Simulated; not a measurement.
# LaSe5: what a guessed cell relaxes into, part 4 of 4

Aim: relax a trial structure of LaSe5 and see where it ends.

DFT PBE, scalar-relativistic, plane waves, PAW.

## (6) Relaxing again on a mesh for the new cell

File input.yaml:

```yaml
crystal:
  lattice:
    - [5.4335609836, 0.0, 0.0]
    - [-2.7167804918, 4.7056018448, 0.0]
    - [0.0, 0.0, 6.0762578058]
  atoms:
    - { symbol: La, position: [0.0, 0.0, 0.0] }
    - { symbol: Se, position: [0.0, 0.5, 0.5] }
    - { symbol: Se, position: [0.5, 0.5, 0.5] }
    - { symbol: Se, position: [0.3333333333, 0.6666666667, 0.0] }
    - { symbol: Se, position: [0.5, 0.0, 0.5] }
    - { symbol: Se, position: [0.6666666667, 0.3333333333, 0.0] }
basis:
  ecutwfc: 420
kpoints:
  mp_grid: { grid: [12, 12, 6] }
hamiltonian:
  xc: pbe
scf:
  occupations: { method: gaussian, width: 0.1 }
output:
  forces: true
  stress: true
  eigenvalues: true
relax:
  adjacent_minimum: "off"
  f_tol: 0.01
  max_steps: 80
  cell: { stress_tol: 0.05 }
```

Launch:

```sh
$ dft run input.yaml --threads 1 --pin off --max-ram 2048MiB --backend cpu --events-out ev --progress --plain --runs-dir out
```

The program printed:

```text
Warning: RAYON_NUM_THREADS=1 ignored (pool sized by the plan → 1); use --threads N
Engine: dft, aarch64-unknown-linux-gnu
Pseudopotentials: kind: paw
Pseudopotential: La, paw, valence charge 11, recommended cutoff 420 eV (normal), La.paw
Pseudopotential: Se, paw, valence charge 16, recommended cutoff 420 eV (normal), Se.paw
Functional definition: PBE
  parameter kappa = 0.804
  parameter beta = 0.06672455060314922
  exchange = pbe_x(kappa = kappa, mu = beta*pi^2/3)
  correlation = pbe_c(beta = beta)
Crystal: 6 atoms, lattice volume = 155.359 Å³
Basis set: ecut = 420 eV, 3051 PW (Γ), exchange–correlation on 80×80×90 points (8 copies of the dense FFT grid, shifted against one another)
Bands: 55, of which v1, the nominal top of the filled ones, is band 46 counted from 1 (45 counted from 0)
Symmetry: 24 space group operations
Space group: P6/mmm (ITA 191), of the structure as read, at distance tolerance 5.4e-5 Å
k-points: 76 of 864
Non-local potential: La, projectors of the file, l = 0: 3, l = 1: 2, l = 2: 2, l = 3: 3
Non-local potential: Se, projectors of the file, l = 0: 2, l = 1: 2, l = 2: 3, l = 3: 1
PAW form: soft (Blöchl's): semilocal exchange-correlation on the pseudo side does not see the compensation charge
PAW one-centre angular grid: La, 590 points (default); XC on 64 Gauss nodes
PAW one-centre angular grid: Se, 590 points (default); XC on 64 Gauss nodes
Initial density: superposition of atomic densities (neutral atoms: chi_scale 0, normalization atom), corrected by the library's trained network
Initial wavefunctions: pseudopotential atomic-orbital guess
Functional: x = pbe(κ = 0.804, μ = 0.2195149727645171), c = pbe(β = 0.06672455060314922)
SCF iter   1: F=—  HF=-33597.015911 eV  |F-HF|=—  |Δ(HF+E_count)|=         —  Δρ=4.44e-3  dr2=4.08e-2  ethr=1.77e-3  ⟨swp⟩=5.1  Hψ=13214  notcnv=0
preconditioner: auto → LDOS  [metal: Δε(μ)=0.014 eV  Ē_g=8.953 eV  σ=0.100 eV  W_gap=0.08  n_scr=40 (ndim 8)  ℏωp=18.6 eV  f_vac=0.038  D(μ)=6.79/eV (n_scr^D=58)  β→1.0]
SCF iter   2: F=—  HF=-33597.009035 eV  |F-HF|=—  |Δ(HF+E_count)|=   6.88e-3  Δρ=2.24e-3  dr2=1.78e-2  ethr=4.48e-5  ⟨swp⟩=2.0  Hψ=6704  notcnv=0  defer=126
SCF iter   3: F=—  HF=-33597.006504 eV  |F-HF|=—  |Δ(HF+E_count)|=   2.53e-3  Δρ=4.56e-4  dr2=7.77e-4  ethr=1.95e-5  ⟨swp⟩=2.0  Hψ=4416  notcnv=0  defer=126
SCF iter   4: F=—  HF=-33597.006513 eV  |F-HF|=—  |Δ(HF+E_count)|=   8.84e-6  Δρ=1.93e-4  dr2=1.43e-4  ethr=8.54e-7  ⟨swp⟩=2.0  Hψ=5061  notcnv=0  defer=126
SCF iter   5: F=—  HF=-33597.006487 eV  |F-HF|=—  |Δ(HF+E_count)|=   2.57e-5  Δρ=4.48e-5  dr2=7.97e-6  ethr=1.58e-7  ⟨swp⟩=2.6  Hψ=7063  notcnv=0  defer=126
SCF iter   6: F=—  HF=-33597.006519 eV  |F-HF|=—  |Δ(HF+E_count)|=   3.13e-5  Δρ=1.41e-5  dr2=6.41e-7  ethr=8.76e-9  ⟨swp⟩=2.0  Hψ=7575  notcnv=0  defer=100
SCF iter   7: F=-33597.006519 eV  HF=-33597.006519 eV  |F-HF|=1.91e-8  |Δ(HF+E_count)|=   1.68e-7  Δρ=4.08e-6  dr2=1.74e-8  ethr=1.10e-10  ⟨swp⟩=8.9  Hψ=19705  notcnv=0
SCF 1 converged in 7 iterations: F = -33597.006519 eV  dr2 = 1.74e-8
relax step   1: F+E_penalty+E_count = -33597.00651866 eV  Δ(F+E_penalty+E_count) = +0.000e0 eV  max|allowed force component| = 1.397e-18 eV/Å  Δτ_max = 0.0000 Å  P = +0.023 GPa  Ω = 155.359 Å³  (7 SCF iters, dr2 threshold 1.00e-7 eV, accepted)
[... from here on, the SCF cycles and remarks between the steps are left out ...]
relax step   2: F+E_penalty+E_count = -33597.01051122 eV  Δ(F+E_penalty+E_count) = -3.993e-3 eV  max|allowed force component| = 5.782e-18 eV/Å  Δτ_max = 0.0000 Å  P = +0.084 GPa  Ω = 155.859 Å³  energy of the carried Pulay correction = -2.295e-5 eV  (6 SCF iters, dr2 threshold 6.00e-7 eV, accepted)
relax step   3: F+E_penalty+E_count = -33597.01776083 eV  Δ(F+E_penalty+E_count) = -7.250e-3 eV  max|allowed force component| = 9.252e-18 eV/Å  Δτ_max = 0.0000 Å  P = -0.244 GPa  Ω = 161.586 Å³  energy of the carried Pulay correction = -3.012e-4 eV  (8 SCF iters, dr2 threshold 5.59e-7 eV, accepted)
relax step   4: F+E_penalty+E_count = -33597.01779021 eV  Δ(F+E_penalty+E_count) = -2.938e-5 eV  max|allowed force component| = 2.313e-18 eV/Å  Δτ_max = 0.0000 Å  P = +0.293 GPa  Ω = 160.577 Å³  energy of the carried Pulay correction = -2.454e-4 eV  (6 SCF iters, dr2 threshold 2.56e-7 eV, rejected (line search))
relax step   5: F+E_penalty+E_count = -33597.01843085 eV  Δ(F+E_penalty+E_count) = -6.700e-4 eV  max|allowed force component| = 4.626e-18 eV/Å  Δτ_max = 0.0000 Å  P = -0.003 GPa  Ω = 161.197 Å³  energy of the carried Pulay correction = -2.792e-4 eV  (8 SCF iters, accepted)
relax step   6: F+E_penalty+E_count = -33597.01872457 eV  Δ(F+E_penalty+E_count) = -2.937e-4 eV  max|allowed force component| = 5.397e-18 eV/Å  Δτ_max = 0.0000 Å  P = +0.070 GPa  Ω = 161.540 Å³  energy of the carried Pulay correction = -2.943e-4 eV  (8 SCF iters, accepted)
relax step   7: F+E_penalty+E_count = -33597.01994567 eV  Δ(F+E_penalty+E_count) = -1.221e-3 eV  max|allowed force component| = 1.118e-17 eV/Å  Δτ_max = 0.0000 Å  P = +0.164 GPa  Ω = 162.411 Å³  energy of the carried Pulay correction = -3.338e-4 eV  (7 SCF iters, dr2 threshold 3.28e-8 eV, accepted)
relax step   8: F+E_penalty+E_count = -33597.02332946 eV  Δ(F+E_penalty+E_count) = -3.384e-3 eV  max|allowed force component| = 1.349e-17 eV/Å  Δτ_max = 0.0000 Å  P = +0.300 GPa  Ω = 163.936 Å³  energy of the carried Pulay correction = -4.031e-4 eV  (7 SCF iters, dr2 threshold 1.20e-7 eV, accepted)
relax step   9: F+E_penalty+E_count = -33597.03773575 eV  Δ(F+E_penalty+E_count) = -1.441e-2 eV  max|allowed force component| = 9.252e-18 eV/Å  Δτ_max = 0.0000 Å  P = +0.379 GPa  Ω = 167.882 Å³  energy of the carried Pulay correction = -5.824e-4 eV  (8 SCF iters, dr2 threshold 4.04e-7 eV, accepted)
relax step  10: F+E_penalty+E_count = -33597.04315766 eV  Δ(F+E_penalty+E_count) = -5.422e-3 eV  max|allowed force component| = 2.602e-18 eV/Å  Δτ_max = 0.0000 Å  P = +0.124 GPa  Ω = 174.080 Å³  energy of the carried Pulay correction = -8.608e-4 eV  (8 SCF iters, dr2 threshold 4.45e-7 eV, accepted)
relax step  11: F+E_penalty+E_count = -33597.03992759 eV  Δ(F+E_penalty+E_count) = +3.230e-3 eV  max|allowed force component| = 1.349e-17 eV/Å  Δτ_max = 0.0000 Å  P = -0.573 GPa  Ω = 174.403 Å³  energy of the carried Pulay correction = -8.865e-4 eV  (7 SCF iters, dr2 threshold 1.20e-7 eV, rejected (line search))
relax step  12: F+E_penalty+E_count = -33597.04390392 eV  Δ(F+E_penalty+E_count) = -7.463e-4 eV  max|allowed force component| = 6.939e-18 eV/Å  Δτ_max = 0.0000 Å  P = -0.004 GPa  Ω = 173.669 Å³  energy of the carried Pulay correction = -8.451e-4 eV  (10 SCF iters, accepted)
relax step  13: F+E_penalty+E_count = -33597.04404442 eV  Δ(F+E_penalty+E_count) = -1.405e-4 eV  max|allowed force component| = 3.797e-17 eV/Å  Δτ_max = 0.0000 Å  P = +0.004 GPa  Ω = 173.025 Å³  energy of the carried Pulay correction = -8.169e-4 eV  (9 SCF iters, accepted)
relax step  14: F+E_penalty+E_count = -33597.05124677 eV  Δ(F+E_penalty+E_count) = -7.202e-3 eV  max|allowed force component| = 3.701e-17 eV/Å  Δτ_max = 0.0000 Å  P = +0.089 GPa  Ω = 173.025 Å³  stress off target by 2.28e-1 GPa  SCF on the basis re-selected at this cell (its energy is not comparable with the rows above)  (10 SCF iters)
relax step  15: F+E_penalty+E_count = -33597.05592015 eV  Δ(F+E_penalty+E_count) = -4.673e-3 eV  max|allowed force component| = 1.850e-17 eV/Å  Δτ_max = 0.0000 Å  P = +0.080 GPa  Ω = 176.298 Å³  energy of the carried Pulay correction = -1.182e-4 eV  (7 SCF iters, dr2 threshold 1.30e-7 eV, accepted)
relax step  16: F+E_penalty+E_count = -33597.05968900 eV  Δ(F+E_penalty+E_count) = -3.769e-3 eV  max|allowed force component| = 1.388e-17 eV/Å  Δτ_max = 0.0000 Å  P = +0.155 GPa  Ω = 182.424 Å³  energy of the carried Pulay correction = -3.315e-4 eV  (8 SCF iters, dr2 threshold 8.19e-8 eV, accepted)
relax step  17: F+E_penalty+E_count = -33597.06002976 eV  Δ(F+E_penalty+E_count) = -3.408e-4 eV  max|allowed force component| = 1.812e-17 eV/Å  Δτ_max = 0.0000 Å  P = -0.005 GPa  Ω = 182.595 Å³  energy of the carried Pulay correction = -3.422e-4 eV  (5 SCF iters, dr2 threshold 1.34e-7 eV, accepted)
relax step  18: F+E_penalty+E_count = -33597.06033026 eV  Δ(F+E_penalty+E_count) = -3.005e-4 eV  max|allowed force component| = 2.274e-17 eV/Å  Δτ_max = 0.0000 Å  P = -0.005 GPa  Ω = 182.595 Å³  stress off target by 6.97e-3 GPa  SCF on the basis re-selected at this cell (its energy is not comparable with the rows above)  (9 SCF iters)
basis re-selected at this cell: Δ(F+E_penalty+E_count) = -3.005e-4 eV, ΔP = +0.000 GPa vs the last step (what re-selecting the basis moved, of the pressure what is left beyond the Pulay correction that the steps carried, after the strain that the cell walked since its last selection, with what the two solves' SCF thresholds leave and, on support functions, any second-order correction that the steps lacked; it is no measure of the basis error at this ecutwfc). The dense FFT grid was sized anew with the basis: this SCF ran on 36×36×54 points, the steps before it on 36×36×48, so part of this shift can come from that change (see relax.cell in the input reference). This SCF's stress stands 6.97e-3 GPa from its target on what of the cell is left free (relax.cell.stress_tol is 5.00e-2 GPa) and its largest allowed force component is 2.27e-17 eV/Å (relax.f_tol is 1.00e-2 eV/Å): within both
SCF converged after 9 iterations
Free energy (F): -33597.060330 eV
Harris-Foulkes:  -33597.060330 eV  (|F-HF|=2.18e-11)
Internal energy: -33596.999540 eV  (E = F + TS)
E sigma→0 (E₀):  -33597.029935 eV
Entropy (-TS):   -0.060790 eV (-10.132 meV/atom)
Fermi energy:    6.849016 eV
--- Per-component energies (eV) ---
  E_band       = -2086.412746
  E_kinetic    = 776.741715
  E_local      = -14108.292828  (includes V_loc(G=0)·N_el)
  E_nonlocal   = -2876.806119
  E_hartree    = 6865.432606
  E_xc         = -656.500576
  E_vxc        = -633.144966  (∫ρ·V_xc dr)
  E_paw        = -14976.761888  (= ΣΔE_a)
  E_vpaw       = 1024.227622  (= ΣTr[D̂ρ^β])
  E_aug_tail   = -0.003000  (compensation charges beyond the density's cutoff)
  E_ewald      = -8620.809449
  E_smearing   = -0.060790  (= −TS)
  E_closure    = -0.000000  (closes the sum)
  Σ components = -33597.060330   (vs F -33597.060330, Δ=0.00e0)
--- Forces (eV/Å), atoms counted from 1 ---
  atom   1  La     0.00000000    -0.00000000     0.00000000
  atom   2  Se    -0.00000000     0.00000000    -0.00000000
  atom   3  Se    -0.00000000    -0.00000000    -0.00000000
  atom   4  Se    -0.00000000     0.00000000    -0.00000000
  atom   5  Se    -0.00000000     0.00000000     0.00000000
  atom   6  Se    -0.00000000    -0.00000000     0.00000000
  max |Σ_I F_I| component: 8.10e-18 eV/Å
--- Stress (GPa, compression-positive) ---
       -0.006973      -0.000000      -0.000000
       -0.000000      -0.006973       0.000000
       -0.000000       0.000000       0.000351
  P = ⅓ Tr σ = -0.0045 GPa (-0.045 kbar)
--- Band table (eV; the first three rows and the last of 76) ---
  k-point 0: bands = ["-41.0831", "-41.0709", "-41.0709", "-41.0408", "-41.0408", "-41.0164", "-40.9067", "-40.8907", "-40.8907", "-40.8242", "-40.8242", "-40.8179", "-40.8009", "-40.7844", "-40.7844", "-40.1094", "-40.1094", "-40.1059", "-40.1059", "-40.0497", "-40.0497", "-40.0480", "-40.0480", "-40.0335", "-40.0293", "-25.8379", "-9.6771", "-9.4936", "-9.4936", "-8.2328", "-6.0486", "-3.9994", "-3.9994", "-3.9234", "-0.1665", "2.7314", "2.7469", "2.7469", "2.8259", "2.8259", "5.5523", "6.8356", "6.8572", "6.8572", "7.2076", "7.2076", "8.5435", "8.9227", "8.9227", "8.9935", "9.0487", "9.0487", "9.0678", "9.1646", "9.2694"]
[... 3 lines left out ...]
--- Relaxed structure (16 steps of the walk, 14 accepted, 2 SCFs on fresh bases) ---
  F+E_penalty+E_count = -33597.06033026 eV   max|allowed force component| = 2.274e-17 eV/Å   (the final SCF, on the basis selected at the relaxed cell)
  cell:  # Å, volume = 182.5953 Å³
    - [5.297270097450482, 2.4073120027207262e-32, 2.102342557632117e-32]
    - [-2.648635048725241, 4.587570475099786, 1.8414354676209516e-17]
    - [2.3510135277486143e-32, 2.3778120212958598e-17, 7.513715159918041]
  atoms:
    - { symbol: La, position: [-1.073651734849596e-33, -8.715059917977799e-35, -1.7208254604045372e-37] }
    - { symbol: Se, position: [-1.2957904593520952e-18, 0.5, 0.5000000000000001] }
    - { symbol: Se, position: [0.5, 0.5, 0.5000000000000001] }
    - { symbol: Se, position: [0.33333333333333337, 0.6666666666666669, 5.7777898331617076e-34] }
    - { symbol: Se, position: [0.5, -3.851859888774472e-34, 0.5000000000000001] }
    - { symbol: Se, position: [0.6666666666666667, 0.33333333333333337, -1.0592614694129797e-33] }
```

Run time: 14 min. Hardware: 1 thread of Arm Neoverse V1, shared host; peak memory 0.79 GiB.

Step by step:

```csv
step,E - E(step 1) (eV/cell),largest force component (eV/Å),pressure (GPa),volume (Å³)
1,0.0000,0.0000,0.02,155.36
2,-0.0040,0.0000,0.08,155.86
3,-0.0112,0.0000,-0.24,161.59
4,-0.0113,0.0000,0.29,160.58
5,-0.0119,0.0000,0.00,161.20
6,-0.0122,0.0000,0.07,161.54
7,-0.0134,0.0000,0.16,162.41
8,-0.0168,0.0000,0.30,163.94
9,-0.0312,0.0000,0.38,167.88
10,-0.0366,0.0000,0.12,174.08
11,-0.0334,0.0000,-0.57,174.40
12,-0.0374,0.0000,0.00,173.67
13,-0.0375,0.0000,0.00,173.03
14,-0.0447,0.0000,0.09,173.03
15,-0.0494,0.0000,0.08,176.30
16,-0.0532,0.0000,0.16,182.42
17,-0.0535,0.0000,0.00,182.60
18,-0.0538,0.0000,0.00,182.60
```

Step 1 is the start. Steps 14, 18 each repeat the geometry before them on a plane-wave basis chosen anew, so the energy can jump there without any move. Steps 4, 11 were tried and not accepted.

|  | before | after | change |
| --- | --- | --- | --- |
| a (Å) | 5.434 | 5.297 | -2.5 % |
| b (Å) | 5.434 | 5.297 | -2.5 % |
| c (Å) | 6.076 | 7.514 | +23.7 % |
| volume (Å³/atom) | 25.89 | 30.43 | +17.5 % |
| shortest distance (Å) | 2.717 | 2.649 | -2.5 % |
| space group (0.01 Å) | P6/mmm | P6/mmm | same |

The end holds layers, chains or molecules that no bond joins, and this functional has no dispersion term, so the space between them comes out too large.

Forces and stress were held to the start's 24 operations: a distortion of lower symmetry was not tested.

## (7) Outcome

This closing draws on all 4 parts. Changes of volume or cell count from the first structure of part 1.

```
                              quantity                                                                       value
symmetry at the end (tolerance 0.05 Å)                                                space group P6/mmm (No. 191)
                     conventional cell  a = 5.297 Å, b = 5.297 Å, c = 7.514 Å, α = 90.00°, β = 90.00°, γ = 120.00°
                                volume                                                               30.43 Å³/atom
              energy over the elements                                                               -0.26 eV/atom
                       gap on the mesh                                                                none (metal)
```

What this shows: The space group P6/mmm (No. 191) is kept, and the volume per atom shrinks by 2.8 % from the first guess. A negative formation energy is needed for stability but isn't enough; other structures and compounds were not set against it here. No finished test with a distortion of lower symmetry is shown, so the end may be a saddle point. Spin-orbit coupling is left out for La. The final runs have no spin polarisation, so no magnetic state was tried and one may lie lower. Layers here are held mostly by dispersion, which this level lacks, so their spacing and the stiffness across them are unreliable there.
